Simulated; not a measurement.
# CH₄Ge (triplet): correlated methods under varied settings

Aim: run CH₄Ge (triplet) at one geometry under a spread of methods and options, and see what each costs and gives.

Program: an electronic-structure code, Gaussian basis. Level of theory: the settings change from run to run. These are calculated values, not measurements.

16 further runs of the same task are left out: 5 that didn't finish, 11 set aside as unsound or not needed.

## Step 1: The geometry

The geometry is a PBE0/def2-TZVP stationary point (not a proven minimum). No spin-orbit coupling is included. The filled d shell of Ge may be among the frozen orbitals whatever the setting's name suggests; the logs give the count.

6 atoms, charge 0, spin multiplicity 3.

Atoms are counted from 1 here; the program's logs count them from 0.

Bond lengths: Ge1–C2 1.900 Å, Ge1–H3 1.541 Å, Ge1–H4 1.538 Å, Ge1–H5 1.538 Å, C2–H6 1.082 Å. Angles: C2–Ge1–H3 109.8°, C2–Ge1–H4 109.6°, C2–Ge1–H5 109.6°, H3–Ge1–H4 109.4°, H3–Ge1–H5 109.4°, H4–Ge1–H5 109.0°, Ge1–C2–H6 147.0°.

## Step 2: BCCD on ROHF/STO-3G

Input file in.yaml:

```yaml
crystal:
  periodic: [false, false, false]
  atoms:
    - {symbol: Ge, position_ang: [0.000000, 0.010692, 0.271396]}
    - {symbol: C, position_ang: [0.000000, -0.110084, -1.624423]}
    - {symbol: H, position_ang: [0.000001, 1.490409, 0.700986]}
    - {symbol: H, position_ang: [1.251558, -0.684470, 0.832348]}
    - {symbol: H, position_ang: [-1.251558, -0.684469, 0.832348]}
    - {symbol: H, position_ang: [0.000000, 0.419749, -2.567788]}
basis:
  gaussian: {orbitals: STO-3G}
magnetization: {spin_polarized: false, initial_magnetization: 2}
correlation: {method: bccd, electrons: all}
accuracy: high
```

Started as:

```bash
> dft run in.yaml --threads 1 --pin off --events-out ev --progress --plain --max-ram 2393MiB
```

The log of the run, shortened:

```text
Functional definition: HF
  name "HF"
  cite "Fock, Z. Phys. 61, 126 (1930) doi:10.1007/BF01340294"
  parent pbe
[...]
407 factors; integrals over basis functions are off by at most 4.6e-9 eV
[...]
mean field -56909.35073526 eV, -2091.3800649775 hartree, gradient 2.5e-8 eV, S^2 2.000000; 0 other end points of the search recorded, 0 dependent functions left out
reference -56909.35073526 eV, -2091.3800649775 hartree; 22, 20 occupied and 5, 7 virtual orbitals, 407 factors
second order -1.70563923 eV of doubles, -0.10222227 eV of singles
cycle   1  -2.39067823 eV  change   -5.8e-1 eV  update   6.7e-2
[...]
cycle  24  -2.70876826 eV  change   -2.4e-9 eV  update  9.7e-10
Total energy: -56912.05950352 eV, -2091.4796103750 hartree
```

It took 2.2 s on 1 thread of Intel Xeon Platinum 8259CL at 2.50GHz, shared host.

From the report: correlation -2.7088 eV; largest double amplitude 0.05.

## Step 3: CCSD(T) on UHF/STO-3G

in.yaml, as its differences from that of step 2:

```diff
@@ -11,4 +11,5 @@
   gaussian: {orbitals: STO-3G}
-magnetization: {spin_polarized: false, initial_magnetization: 2}
-correlation: {method: bccd, electrons: all}
-accuracy: high
+magnetization: {spin_polarized: true, initial_magnetization: 2}
+correlation: {method: ccsd_t, electrons: valence}
+scf: {lower_state_search: light}
+output: {forces: true}
```

Launched as before.

The log of the run, shortened:

```text
Functional definition: HF
  name "HF"
  cite "Fock, Z. Phys. 61, 126 (1930) doi:10.1007/BF01340294"
  parent pbe
[...]
295 factors; integrals over basis functions are off by at most 3.0e-5 eV
[...]
mean field -56909.58252784 eV, -2091.3885831978 hartree, gradient 1.3e-6 eV, S^2 2.033116; 0 other end points of the search recorded, 0 dependent functions left out
10 core orbitals not correlated: weight in the atoms' cores, before any rotation towards them, 1.000 or more for the frozen orbitals, at most 0.000 for the correlated occupied ones
reference -56909.58252784 eV, -2091.3885831978 hartree; 12, 10 occupied and 5, 7 virtual orbitals, 295 factors
second order -1.61459585 eV of doubles, -0.00000000 eV of singles
cycle   1  -2.11024503 eV  change   -5.0e-1 eV  update   6.0e-2
[...]
cycle  12  -2.43826803 eV  change    2.2e-6 eV  update   2.8e-6
perturbative correction -0.02346236 eV, -0.0008622258 hartree
[...]
Total energy: -56912.04425824 eV, -2091.4790501211 hartree
Atom 0 at     0.000000     0.010692     0.271396 Å, force     0.000000     0.299137     0.276172 eV/Å
Atom 1 at     0.000000    -0.110084    -1.624423 Å, force    -0.000000    -0.963142     1.647860 eV/Å
Atom 2 at     0.000001     1.490409     0.700986 Å, force    -0.000001    -1.376735    -0.303214 eV/Å
Atom 3 at     1.251558    -0.684470     0.832348 Å, force    -1.135527     0.634637    -0.483093 eV/Å
Atom 4 at    -1.251558    -0.684469     0.832348 Å, force     1.135527     0.634636    -0.483094 eV/Å
Atom 5 at     0.000000     0.419749    -2.567788 Å, force     0.000000     0.771467    -0.654631 eV/Å
Dipole moment:     0.000000     0.037339     0.041453 e Å
```

It took 1.1 s on 1 thread of Intel Xeon Platinum 8259CL at 2.50GHz, shared host.

From the report: ⟨S²⟩ of the determinant 2.033 (pure triplet: 2.00); correlation -2.4617 eV; T1 0.006; largest double amplitude 0.05.

## Step 4: HF/cc-pVDZ

in.yaml, as its differences from that of step 3:

```diff
@@ -10,6 +10,5 @@
 basis:
-  gaussian: {orbitals: STO-3G}
-magnetization: {spin_polarized: true, initial_magnetization: 2}
-correlation: {method: ccsd_t, electrons: valence}
-scf: {lower_state_search: light}
-output: {forces: true}
+  gaussian: {orbitals: cc-pVDZ}
+magnetization: {spin_polarized: false, initial_magnetization: 2}
+hamiltonian: {xc: hf}
+output: {orbitals: {seedname: orbitals}}
```

Same command.

The log of the run:

```text
Functional definition: HF
  name "HF"
  cite "Fock, Z. Phys. 61, 126 (1930) doi:10.1007/BF01340294"
  parent pbe
  exchange = exact_x
  correlation = 0
632 factors; integrals over basis functions are off by at most 8.8e-4 eV
mean field evaluation 1: about -57562.0967 eV, gradient 1.3e1 eV
mean field evaluation 2: about -57562.0996 eV, gradient 1.3e1 eV
mean field evaluation 4: about -57563.4965 eV, gradient 2.2e0 eV
mean field evaluation 8: about -57563.5254 eV, gradient 1.0e-3 eV
mean field -57563.52535811 eV, -2115.4205389516 hartree, gradient 1.7e-5 eV, S^2 2.000000; 0 other end points of the search recorded, 0 dependent functions left out
reference -57563.52535811 eV, -2115.4205389516 hartree; 22, 20 occupied and 39, 41 virtual orbitals, 632 factors
Total energy: -57563.52535811 eV, -2115.4205389516 hartree
```

Wall time 1.2 s (1 thread of Intel Xeon Platinum 8259CL at 2.50GHz, shared host).

## Step 5: CCSD(T) on UHF/6-31G*

in.yaml, as its differences from that of step 4:

```diff
@@ -10,5 +10,5 @@
 basis:
-  gaussian: {orbitals: cc-pVDZ}
-magnetization: {spin_polarized: false, initial_magnetization: 2}
-hamiltonian: {xc: hf}
-output: {orbitals: {seedname: orbitals}}
+  gaussian: {orbitals: "6-31G*"}
+magnetization: {spin_polarized: true, initial_magnetization: 2}
+hamiltonian: {pseudopotentials: {relativity: none}}
+correlation: {method: ccsd_t, electrons: valence}
```

Launched as before.

The log of the run, shortened:

```text
Functional definition: HF
  name "HF"
  cite "Fock, Z. Phys. 61, 126 (1930) doi:10.1007/BF01340294"
  parent pbe
[...]
580 factors; integrals over basis functions are off by at most 6.3e-4 eV
[...]
mean field -57556.52365626 eV, -2115.1632311544 hartree, gradient 2.7e-6 eV, S^2 2.025942; 0 other end points of the search recorded, 0 dependent functions left out
10 core orbitals not correlated: weight in the atoms' cores, before any rotation towards them, 1.000 or more for the frozen orbitals, at most 0.000 for the correlated occupied ones
reference -57556.52365626 eV, -2115.1632311544 hartree; 12, 10 occupied and 36, 38 virtual orbitals, 580 factors
second order -9.01260254 eV of doubles, -0.00000000 eV of singles
cycle   1  -9.12088859 eV  change   -1.1e-1 eV  update   7.9e-2
[...]
cycle  10  -9.57064013 eV  change    2.2e-5 eV  update   1.2e-5
perturbative correction -0.19701093 eV, -0.0072400181 hartree
Total energy: -57566.29130731 eV, -2115.5221857101 hartree
```

It took 4 s on 1 thread of Intel Xeon Platinum 8259CL at 2.50GHz, shared host.

From the report: ⟨S²⟩ of the determinant 2.026 (pure triplet: 2.00); correlation -9.7677 eV; T1 0.013; largest double amplitude 0.03.

## Step 6: CCSD on UHF/cc-pVDZ

in.yaml, as its differences from that of step 5:

```diff
@@ -10,5 +10,5 @@
 basis:
-  gaussian: {orbitals: "6-31G*"}
+  gaussian: {orbitals: cc-pVDZ}
 magnetization: {spin_polarized: true, initial_magnetization: 2}
-hamiltonian: {pseudopotentials: {relativity: none}}
-correlation: {method: ccsd_t, electrons: valence}
+correlation: {method: ccsd, electrons: outside_noble_gas}
+output: {forces: true}
```

The command is unchanged.

The log of the run, shortened:

```text
Functional definition: HF
  name "HF"
  cite "Fock, Z. Phys. 61, 126 (1930) doi:10.1007/BF01340294"
  parent pbe
[...]
632 factors; integrals over basis functions are off by at most 8.8e-4 eV
[...]
mean field -57563.72838508 eV, -2115.4280000553 hartree, gradient 1.2e-6 eV, S^2 2.025113; 0 other end points of the search recorded, 0 dependent functions left out
15 core orbitals not correlated: weight in the atoms' cores, before any rotation towards them, 0.999 or more for the frozen orbitals, at most 0.001 for the correlated occupied ones
reference -57563.72838508 eV, -2115.4280000553 hartree; 7, 5 occupied and 39, 41 virtual orbitals, 632 factors
second order -5.04370940 eV of doubles, -0.00000000 eV of singles
cycle   1  -5.86323175 eV  change   -8.2e-1 eV  update   6.4e-2
[...]
cycle  12  -6.17097883 eV  change   -2.1e-7 eV  update   1.3e-6
[...]
Total energy: -57569.89936392 eV, -2115.6547793446 hartree
Atom 0 at     0.000000     0.010692     0.271396 Å, force     0.000000     0.040866     0.467988 eV/Å
Atom 1 at     0.000000    -0.110084    -1.624423 Å, force    -0.000000    -0.323021    -0.158988 eV/Å
Atom 2 at     0.000001     1.490409     0.700986 Å, force     0.000000     0.100270     0.048884 eV/Å
Atom 3 at     1.251558    -0.684470     0.832348 Å, force     0.089673    -0.046589     0.055650 eV/Å
Atom 4 at    -1.251558    -0.684469     0.832348 Å, force    -0.089673    -0.046588     0.055650 eV/Å
Atom 5 at     0.000000     0.419749    -2.567788 Å, force     0.000000     0.275063    -0.469184 eV/Å
Dipole moment:     0.000000     0.089693    -0.017480 e Å
```

It took 6.5 s on 1 thread of Intel Xeon Platinum 8259CL at 2.50GHz, shared host.

From the report: ⟨S²⟩ of the determinant 2.025 (pure triplet: 2.00); correlation -6.1710 eV; T1 0.013; largest double amplitude 0.03.

## Step 7: The runs in one table

Where basis and cores are those of an earlier UCCSDT(Q)/cc-pVDZ run (-57570.0637 eV), and the state is the same kind, the miss against it is given.

| level | correlated | functions | energy (eV) | from UCCSDT(Q) (meV) | time |
| --- | --- | --- | --- | --- | --- |
| BCCD on ROHF/STO-3G | all | 27 | -56912.0595 |  | 2.2 s |
| CCSD(T) on UHF/STO-3G | valence | 27 | -56912.0443 |  | 1.1 s |
| HF/cc-pVDZ |  | 61 | -57563.5254 | 6538.3 | 1.2 s |
| CCSD(T) on UHF/6-31G* | valence | 58 | -57566.2913 |  | 4 s |
| CCSD on UHF/cc-pVDZ | outside noble gas | 61 | -57569.8994 | 164.3 | 6.5 s |

## Step 8: Summary of results

| quantity | value |
| --- | --- |
| runs | 5 |
| quickest | CCSD(T) on UHF/STO-3G, 1.1 s |
| slowest | CCSD on UHF/cc-pVDZ, 6.5 s |

Total energies in different bases, with other cores or another treatment of relativity can't be set against each other. CCSD on UHF/cc-pVDZ took 6 times as long as CCSD(T) on UHF/STO-3G; the jobs differ in more than the method. Hartree-Fock, CASSCF and CASCI lack dynamic correlation by design.
